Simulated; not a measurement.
# Ni: response to strain

Ni is deformed so: zz strain of -3 %. What stress and forces result, by LAPW, PAW and all-electron datasets made for the crystal?

Program: an electronic-structure code. Level of theory: DFT LDA, scalar-relativistic. These are calculated values, not measurements.

## 1. The system as given

The structure is cubic, space group Fm-3m (No. 225). The conventional cell has a = 3.536 Å, b = 3.536 Å, c = 3.536 Å, α = 90.00°, β = 90.00°, γ = 90.00°. Around Ni (site symmetry m-3m) lie 12 Ni at 2.50 Å.

Structure file:

```cif
data_structure
_symmetry_space_group_name_H-M 'P 1'
_symmetry_Int_Tables_number 1
_cell_length_a 2.5003
_cell_length_b 2.5003
_cell_length_c 2.5003
_cell_angle_alpha 60.000
_cell_angle_beta 60.000
_cell_angle_gamma 60.000
_cell_volume 11.05
loop_
_atom_site_label
_atom_site_type_symbol
_atom_site_fract_x
_atom_site_fract_y
_atom_site_fract_z
_atom_site_occupancy
Ni1 Ni 0.00000 0.00000 0.00000 1
```

## 2. After the deformation

Space group Fm-3m before, I4/mmm after.

## 3. Full-potential LAPW

File input.yaml:

```yaml
crystal:
  lattice:
    - [0.0, 1.76795, 1.7149115]
    - [1.76795, 0.0, 1.7149115]
    - [1.76795, 1.76795, 0.0]
  atoms:
    - { symbol: Ni, position: [0.0, 0.0, 0.0], spin: 1.5 }
magnetization:
  spin_polarized: true
kpoints:
  mp_grid: { grid: [20, 20, 20] }
  band_path:
    path:
      - [0.0, 0.0, 0.0]
      - [0.0, 0.5, 0.5]
      - [0.25, 0.75, 0.5]
      - [0.0, 0.5, 0.0]
      - [0.0, 0.0, 0.0]
      - [0.5, 0.5, 0.0]
      - [0.3828515251, 0.6171484749, 0.0]
      - [-0.3828515251, 0.3828515251, 0.0]
      - [0.0, 0.0, 0.0]
    npoints: 5
scf:
  occupations: { method: fermi_dirac, width: 0.05 }
hamiltonian:
  xc: lda
  pseudopotentials: { kind: all_electron, lapw: { basis_error: 0.00025 } }
output:
  forces: true
  stress: true
  eigenvalues: true
```

Launch:

```console
$ dft run input.yaml --threads 1 --pin off --max-ram 3072MiB --backend cpu --events-out ev --progress --plain --runs-dir out
```

Output:

```text
LAPW: plane waves up to 9.823 Å⁻¹, error target 2.5e-4 eV per atom; small_component_spin mean_spin; Ni in spheres of 1.232 Å, 18 of its electrons in bands, Dirac shells []
Engine: dft
Pseudopotentials: kind: all_electron
Pseudopotential: Ni, LAPW, valence charge 18, Koelling and Harmon's equation, gaussian nucleus
Functional definition: SPW92
  exchange = slater_x
  correlation = pw_c
Crystal: 1 atoms, lattice volume = 10.720 Å³
Basis set: ecut = 367.60058073766527 eV, 169 PW (Γ), exchange–correlation at level 2
Bands: 14, of which v1, the nominal top of the filled ones, is band 9 counted from 1 (8 counted from 0)
Symmetry: 16 space group operations
Space group: I4/mmm (ITA 139), of the structure as read, at distance tolerance 2.2e-5 Å
Magnetic group: BNS 139.531 (UNI 1191), of the structure as read, at distance tolerance 2.2e-5 Å
k-points: 641 of 8000
Non-local potential: Ni, projectors of the file, none
Initial density: superposition of atomic densities (chi_scale 0.1, normalization cell)
Starting moments: Σ|m| = 1.5 μB on 1 of 1 site
Initial wavefunctions: plane waves of lowest kinetic energy (no species holds an atomic orbital)
Functional: x = slater, c = lda
iter 1 solved again at ethr=1.23e-5 eV; its pass at ethr=1.00e-1 eV (dr2=2.21e-3 eV) is discarded
SCF iter   1: F=—  HF=-41316.628343 eV  |F-HF|=—  |Δ(HF+E_count)|=         —  Δρ=4.30e-2 (↑4.19e-2 ↓4.30e-2)  dr2=2.21e-3  dr2_m=1.76e-1  M=0.669 μB ∫|m|=0.711 μB  β_m=0.30  ethr=1.23e-5  ⟨swp⟩=3.9  Hψ=147612  notcnv=0
Mixer restart at iter 1: flushing history
preconditioner: auto → none  [metal: Δε(μ)=0.001 eV  Ē_g=16.934 eV  σ=0.050 eV  W_gap=0.00  n_scr=0 (ndim 8)  ℏωp=35.9 eV  f_vac=0.000  D(μ)=1.79/eV (n_scr^D=26)]
SCF iter   2: F=—  HF=-41316.613948 eV  |F-HF|=—  |Δ(HF+E_count)|=   1.44e-2  Δρ=3.09e-2 (↑3.03e-2 ↓3.09e-2)  dr2=9.20e-4  dr2_m=9.17e-2  M=0.651 μB ∫|m|=0.699 μB  β_m=0.65  ethr=1.23e-5  ⟨swp⟩=2.0  Hψ=47900  notcnv=0
SCF iter   3: F=—  HF=-41316.595930 eV  |F-HF|=—  |Δ(HF+E_count)|=   1.80e-2  Δρ=1.54e-3 (↑1.54e-3 ↓8.42e-4)  dr2=1.57e-4  dr2_m=6.40e-5  M=0.618 μB ∫|m|=0.682 μB  β_m=0.47  ethr=5.11e-6  ⟨swp⟩=2.8  Hψ=54851  notcnv=0
SCF iter   4: F=—  HF=-41316.591455 eV  |F-HF|=—  |Δ(HF+E_count)|=         —  Δρ=8.93e-4 (↑5.14e-4 ↓8.93e-4)  dr2=2.82e-5  dr2_m=4.01e-5  M=0.623 μB ∫|m|=0.688 μB  β_m=0.38  ethr=8.75e-7  ⟨swp⟩=3.0  Hψ=52205  notcnv=0
the basis was enlarged: its passes take 1.2 MiB over the memory plan, 2 of 2 planned eigensolver slots
iter 5 solved again at ethr=1.22e-8 eV; its pass at ethr=1.57e-7 eV (dr2=2.19e-6 eV) is discarded
SCF iter   5: F=—  HF=-41316.591288 eV  |F-HF|=—  |Δ(HF+E_count)|=   1.67e-4  Δρ=1.86e-4 (↑5.15e-5 ↓1.86e-4)  dr2=2.19e-6  dr2_m=9.13e-7  M=0.623 μB ∫|m|=0.687 μB  β_m=0.67  ethr=1.22e-8  ⟨swp⟩=2.0  Hψ=82955  notcnv=0
SCF iter   6: F=—  HF=-41316.591297 eV  |F-HF|=—  |Δ(HF+E_count)|=   8.37e-6  Δρ=1.75e-5 (↑9.57e-6 ↓1.75e-5)  dr2=8.35e-9  dr2_m=1.56e-8  M=0.622 μB ∫|m|=0.687 μB  β_m=0.77  ethr=1.21e-8  ⟨swp⟩=2.5  Hψ=49204  notcnv=0
SCF iter   7: F=—  HF=-41316.591297 eV  |F-HF|=—  |Δ(HF+E_count)|=   1.86e-7  Δρ=1.67e-6 (↑1.25e-6 ↓1.67e-6)  dr2=1.78e-11  dr2_m=2.01e-10  M=0.622 μB ∫|m|=0.687 μB  β_m=0.83  ethr=4.64e-11  ⟨swp⟩=3.0  Hψ=52940  notcnv=0
SCF iter   8: F=-41316.591297 eV  HF=-41316.591297 eV  |F-HF|=1.53e-10  |Δ(HF+E_count)|=   1.63e-9  Δρ=4.33e-7 (↑8.83e-8 ↓4.33e-7)  dr2=6.33e-12  dr2_m=6.08e-12  M=0.622 μB ∫|m|=0.687 μB  ethr=1.00e-12  ⟨swp⟩=3.0  Hψ=50475  notcnv=0
SCF 1 converged in 8 iterations: F = -41316.591297 eV  dr2 = 6.33e-12
NSCF: frozen V_eff on 41 k-points
SCF converged after 8 iterations
Magnetization: 0.6223 μB (9.3112 up, 8.6888 down)
Absolute magnetization: 0.6872 μB (∫|ρ↑−ρ↓|)
Spin contamination: 0.0044 ħ² per cell (⟨S²⟩ above its minimum at these occupations)
Per-site moments (μB) at R_I (Å): [(0.6415993902446466, 1.2315202469442352)]
Free energy (F): -41316.591297 eV
Harris-Foulkes:  -41316.591297 eV  (|F-HF|=1.53e-10)
Internal energy: -41316.576803 eV  (E = F + TS)
E sigma→0 (E₀):  -41316.584050 eV
Entropy (-TS):   -0.014494 eV (-14.494 meV/atom)
Fermi energy:    18.174263 eV
--- Per-component energies (eV) ---
  E_band       = -280.407418
  E_kinetic    = 41957.728579
  E_xc         = -1663.132541
  E_electrostatic = -81611.172841  (all electrons and nuclei)
  E_smearing   = -0.014494  (= −TS)
  E_closure    = 0.000000  (closes the sum)
  E_atoms      = -41308.350595  (free atoms, spherical and without spin; not in F)
  Σ components = -41316.591297   (vs F -41316.591297, Δ=0.00e0)
  Basis errors (estimates in eV, not in F): energy 5.9e-5 per atom: plane waves 4.8e-5 (2.4e-5 summed), levels above the bands 1.2e-202, relativity 2.6e-9, radial functions 1.1e-5, core shells 2.7e-10; eigenvalues (radial functions only) 2.4e-6; not estimated: angular momenta, meshes, grids; target (lapw.basis_error) 2.5e-4; muffin-tin radii Ni 1.232 Å
--- Forces (eV/Å), atoms counted from 1 ---
  atom   1  Ni    -0.00000000    -0.00000000     0.00000000
  max |Σ_I F_I| component: 1.97e-31 eV/Å
--- Stress (GPa, compression-positive) ---
      -15.481981       0.000000       0.000000
        0.000000     -15.481981       0.000000
        0.000000       0.000000     -12.046970
  P = ⅓ Tr σ = -14.3370 GPa (-143.370 kbar)
--- Band table (eV; the first three rows and the last of 1282) ---
  k-point 0 ↑: bands = ["-84.6361", "-45.3125", "-45.3125", "-45.3027", "8.9656", "15.6729", "15.6729", "15.8609", "16.8155", "17.0210", "41.8673", "45.6543", "45.6543", "45.9908"]
  k-point 1 ↑: bands = ["-84.6352", "-45.3170", "-45.3135", "-45.3048", "9.0648", "15.6622", "15.6959", "15.8676", "16.8075", "17.0092", "41.5732", "44.3894", "45.3952", "45.6245"]
  k-point 2 ↑: bands = ["-84.6325", "-45.3328", "-45.3163", "-45.3081", "9.3590", "15.6121", "15.7571", "15.9057", "16.7912", "16.9799", "40.1334", "43.1810", "44.8590", "45.0957"]
  k-point 640 ↓: bands = ["-83.7948", "-44.7742", "-44.6492", "-44.6492", "13.8096", "14.4237", "18.2966", "18.5568", "18.5568", "21.0616", "28.3350", "32.5140", "32.5140", "37.8116"]
```

Run time: 92 s. Hardware: 1 thread of Intel Xeon Platinum 8488C (Sapphire Rapids), shared host; peak memory 1.2 GiB.

Result: pressure -14.34 GPa; no gap; spin moments Ni 0.64 μB.

## 4. Frozen-core PAW

File input.yaml:

```yaml
crystal:
  lattice:
    - [0.0, 1.76795, 1.7149115]
    - [1.76795, 0.0, 1.7149115]
    - [1.76795, 1.76795, 0.0]
  atoms:
    - { symbol: Ni, position: [0.0, 0.0, 0.0], spin: 1.5 }
magnetization:
  spin_polarized: true
kpoints:
  mp_grid: { grid: [20, 20, 20] }
scf:
  occupations: { method: fermi_dirac, width: 0.05 }
hamiltonian:
  xc: lda
  pseudopotentials: { kind: paw }
output:
  forces: true
  stress: true
  eigenvalues: true
  efg: { contact_densities: true }
```

Launch:

```console
$ dft run input.yaml --threads 1 --pin off --max-ram 3072MiB --backend cpu --events-out ev --progress --plain --runs-dir out
```

Output:

```text
Engine: dft
Pseudopotentials: kind: paw
Pseudopotential: Ni, paw, valence charge 18, recommended cutoff 420 eV (normal)
Functional definition: SPW92
  exchange = slater_x
  correlation = pw_c
Crystal: 1 atoms, lattice volume = 10.720 Å³
Basis set: ecut = 420 eV, 181 PW (Γ)
Bands: 14, of which v1, the nominal top of the filled ones, is band 9 counted from 1 (8 counted from 0)
Symmetry: 16 space group operations
Space group: I4/mmm (ITA 139), of the structure as read, at distance tolerance 2.2e-5 Å
Magnetic group: BNS 139.531 (UNI 1191), of the structure as read, at distance tolerance 2.2e-5 Å
k-points: 641 of 8000
Non-local potential: Ni, projectors of the file, l = 0: 3, l = 1: 2, l = 2: 3, l = 3: 1
PAW form: soft (Blöchl's): semilocal exchange-correlation on the pseudo side does not see the compensation charge
PAW frozen core: Ni, regenerated for the run's functional, and the local potential with it (the file was generated under x = pbe(κ = 0.804, μ = 0.2195149727645171), c = pbe(β = 0.06672455060314922))
PAW one-centre angular grid: Ni, 590 points (default); XC on 64 Gauss nodes
Initial density: superposition of atomic densities (chi_scale 0.1, normalization cell)
Starting moments: Σ|m| = 1.5 μB on 1 of 1 site
Initial wavefunctions: pseudopotential atomic-orbital guess
Functional: x = slater, c = lda
SCF iter   1: F=—  HF=-5772.763511 eV  |F-HF|=—  |Δ(HF+E_count)|=         —  Δρ=1.28e-1 (↑1.28e-1 ↓3.42e-2)  dr2=1.10e0  dr2_m=4.20e-1  M=0.889 μB ∫|m|=0.939 μB  β_m=0.30  ethr=3.10e-3  ⟨swp⟩=5.7  Hψ=94538  notcnv=0
Mixer restart at iter 1: flushing history
preconditioner: auto → none  [metal: Δε(μ)=0.001 eV  Ē_g=15.993 eV  σ=0.050 eV  W_gap=0.00  n_scr=0 (ndim 8)  ℏωp=35.9 eV  f_vac=0.000  D(μ)=1.26/eV (n_scr^D=14)]
SCF iter   2: F=—  HF=-5772.454514 eV  |F-HF|=—  |Δ(HF+E_count)|=   3.09e-1  Δρ=1.11e-1 (↑3.44e-2 ↓1.11e-1)  dr2=4.14e-1  dr2_m=4.74e-1  M=0.737 μB ∫|m|=0.785 μB  β_m=0.29  ethr=3.10e-3  ⟨swp⟩=2.9  Hψ=43336  notcnv=0  defer=471
SCF iter   3: F=—  HF=-5772.742196 eV  |F-HF|=—  |Δ(HF+E_count)|=   2.88e-1  Δρ=6.18e-2 (↑4.88e-2 ↓6.18e-2)  dr2=1.07e-2  dr2_m=2.98e-1  M=0.731 μB ∫|m|=0.784 μB  β_m=0.14  ethr=2.30e-3  ⟨swp⟩=2.5  Hψ=31460  notcnv=0  defer=479
SCF iter   4: F=—  HF=-5772.990413 eV  |F-HF|=—  |Δ(HF+E_count)|=   2.48e-1  Δρ=4.28e-2 (↑4.23e-2 ↓4.28e-2)  dr2=8.69e-4  dr2_m=1.77e-1  M=0.701 μB ∫|m|=0.756 μB  β_m=0.38  ethr=5.94e-5  ⟨swp⟩=2.5  Hψ=39573  notcnv=0  defer=552
SCF iter   5: F=—  HF=-5773.331273 eV  |F-HF|=—  |Δ(HF+E_count)|=   3.41e-1  Δρ=4.98e-3 (↑4.98e-3 ↓3.62e-3)  dr2=4.43e-4  dr2_m=1.66e-3  M=0.637 μB ∫|m|=0.699 μB  β_m=0.43  ethr=4.83e-6  ⟨swp⟩=2.6  Hψ=41034  notcnv=0  defer=558
SCF iter   6: F=—  HF=-5773.347540 eV  |F-HF|=—  |Δ(HF+E_count)|=   1.63e-2  Δρ=1.96e-3 (↑1.96e-3 ↓2.79e-4)  dr2=2.92e-4  dr2_m=8.09e-5  M=0.626 μB ∫|m|=0.690 μB  β_m=0.71  ethr=2.46e-6  ⟨swp⟩=2.2  Hψ=35164  notcnv=0  defer=561
SCF iter   7: F=—  HF=-5773.349270 eV  |F-HF|=—  |Δ(HF+E_count)|=   1.73e-3  Δρ=2.89e-3 (↑1.68e-3 ↓2.89e-3)  dr2=1.29e-3  dr2_m=4.36e-5  M=0.624 μB ∫|m|=0.688 μB  β_m=0.86  ethr=1.62e-6  ⟨swp⟩=1.0  Hψ=17948  notcnv=0  defer=561  recentre
SCF iter   8: F=—  HF=-5773.349997 eV  |F-HF|=—  |Δ(HF+E_count)|=   7.27e-4  Δρ=2.27e-4 (↑2.27e-4 ↓8.29e-5)  dr2=6.15e-6  dr2_m=5.52e-7  M=0.623 μB ∫|m|=0.687 μB  β_m=0.93  ethr=1.62e-6  ⟨swp⟩=2.6  Hψ=30317  notcnv=0  defer=572
SCF iter   9: F=—  HF=-5773.350019 eV  |F-HF|=—  |Δ(HF+E_count)|=   2.18e-5  Δρ=1.25e-4 (↑8.21e-5 ↓1.25e-4)  dr2=2.71e-6  dr2_m=5.27e-8  M=0.623 μB ∫|m|=0.687 μB  β_m=0.96  ethr=3.42e-8  ⟨swp⟩=2.2  Hψ=24921  notcnv=0  defer=571
SCF iter  10: F=—  HF=-5773.350019 eV  |F-HF|=—  |Δ(HF+E_count)|=   4.04e-7  Δρ=1.06e-5 (↑1.06e-5 ↓8.68e-6)  dr2=2.31e-8  dr2_m=1.86e-10  M=0.623 μB ∫|m|=0.687 μB  β_m=0.98  ethr=1.50e-8  ⟨swp⟩=2.4  Hψ=23789  notcnv=0  defer=571
SCF iter  11: F=-5773.350019 eV  HF=-5773.350019 eV  |F-HF|=6.91e-11  |Δ(HF+E_count)|=   3.69e-9  Δρ=7.17e-7 (↑5.62e-7 ↓7.17e-7)  dr2=8.89e-11  dr2_m=1.18e-12  M=0.623 μB ∫|m|=0.687 μB  ethr=1.28e-10  ⟨swp⟩=3.8  Hψ=63327  notcnv=0
SCF 1 converged in 11 iterations: F = -5773.350019 eV  dr2 = 8.89e-11
SCF converged after 11 iterations
Magnetization: 0.6225 μB (9.3113 up, 8.6887 down)
Absolute magnetization: 0.6874 μB (∫|ρ↑−ρ↓|, with the PAW one-centre terms)
Spin contamination: 0.0044 ħ² per cell (⟨S²⟩ above its minimum at these occupations)
Per-site moments (μB) at R_I (Å): [(0.6511345545786652, 1.0160042188686413)]
Free energy (F): -5773.350019 eV
Harris-Foulkes:  -5773.350019 eV  (|F-HF|=6.91e-11)
Internal energy: -5773.335488 eV  (E = F + TS)
E sigma→0 (E₀):  -5773.342754 eV
Entropy (-TS):   -0.014531 eV (-14.531 meV/atom)
Fermi energy:    18.045625 eV
--- Per-component energies (eV) ---
  E_band       = -282.752153
  E_kinetic    = 283.057920
  E_local      = -3414.490644  (includes V_loc(G=0)·N_el)
  E_nonlocal   = 638.211325
  E_hartree    = 1422.369046
  E_xc         = -84.694311
  E_vxc        = -109.640079  (∫ρ·V_xc dr)
  E_paw        = -1562.616773  (= ΣΔE_a)
  E_vpaw       = -524.629890  (= ΣTr[D̂ρ^β])
  E_aug_tail   = 0.000408  (compensation charges beyond the density's cutoff)
  E_ewald      = -3055.606580
  E_core_change = 0.434120  (= ΣΔE_core)
  E_smearing   = -0.014531  (= −TS)
  E_closure    = -0.000000  (closes the sum)
  Σ components = -5773.350019   (vs F -5773.350019, Δ=0.00e0)
--- Forces (eV/Å), atoms counted from 1 ---
  atom   1  Ni     0.00000000     0.00000000    -0.00000000
  max |Σ_I F_I| component: 1.23e-32 eV/Å
--- Stress (GPa, compression-positive) ---
      -15.399980       0.000000       0.000000
        0.000000     -15.399980       0.000000
        0.000000       0.000000     -11.969926
  P = ⅓ Tr σ = -14.2566 GPa (-142.566 kbar)
--- PAW observables at the nuclei: V_zz in 10²¹ V/m², potentials from the cell's mean, atoms counted from 1 ---
  atom   1  Ni V_zz =    -0.161725   η = 0.0000   by run symmetry: allowed
            electrostatic potential = -3575.781446 V   contact ρ = 129700.431266 e/Å³   contact ρ_s (e/Å³): all electrons -1.238071, valence +0.685249
--- Band table (eV; the first three rows and the last of 1282) ---
  k-point 0 ↑: bands = ["-84.7701", "-45.4453", "-45.4453", "-45.4353", "8.8309", "15.5442", "15.5442", "15.7321", "16.6856", "16.8912", "41.7574", "45.5871", "45.5871", "45.9302"]
  k-point 1 ↑: bands = ["-84.7692", "-45.4498", "-45.4463", "-45.4374", "8.9301", "15.5335", "15.5672", "15.7388", "16.6777", "16.8794", "41.4619", "44.2967", "45.3143", "45.5493"]
  k-point 2 ↑: bands = ["-84.7665", "-45.4655", "-45.4491", "-45.4408", "9.2243", "15.4838", "15.6286", "15.7770", "16.6615", "16.8502", "40.0243", "43.0703", "44.7634", "45.0052"]
  k-point 640 ↓: bands = ["-83.9275", "-44.9048", "-44.7803", "-44.7803", "13.6823", "14.2949", "18.1694", "18.4264", "18.4264", "20.9404", "28.1986", "32.4251", "32.4251", "37.6667"]
```

It took 14 s on 1 thread of Intel Xeon Platinum 8488C (Sapphire Rapids), shared host; peak memory 0.53 GiB.

Result: pressure -14.26 GPa; no gap; spin moments Ni 0.65 μB; Vzz Ni -0.16 (η = 0.00) (10²¹ V/m²).

[end of part 1 of 2]
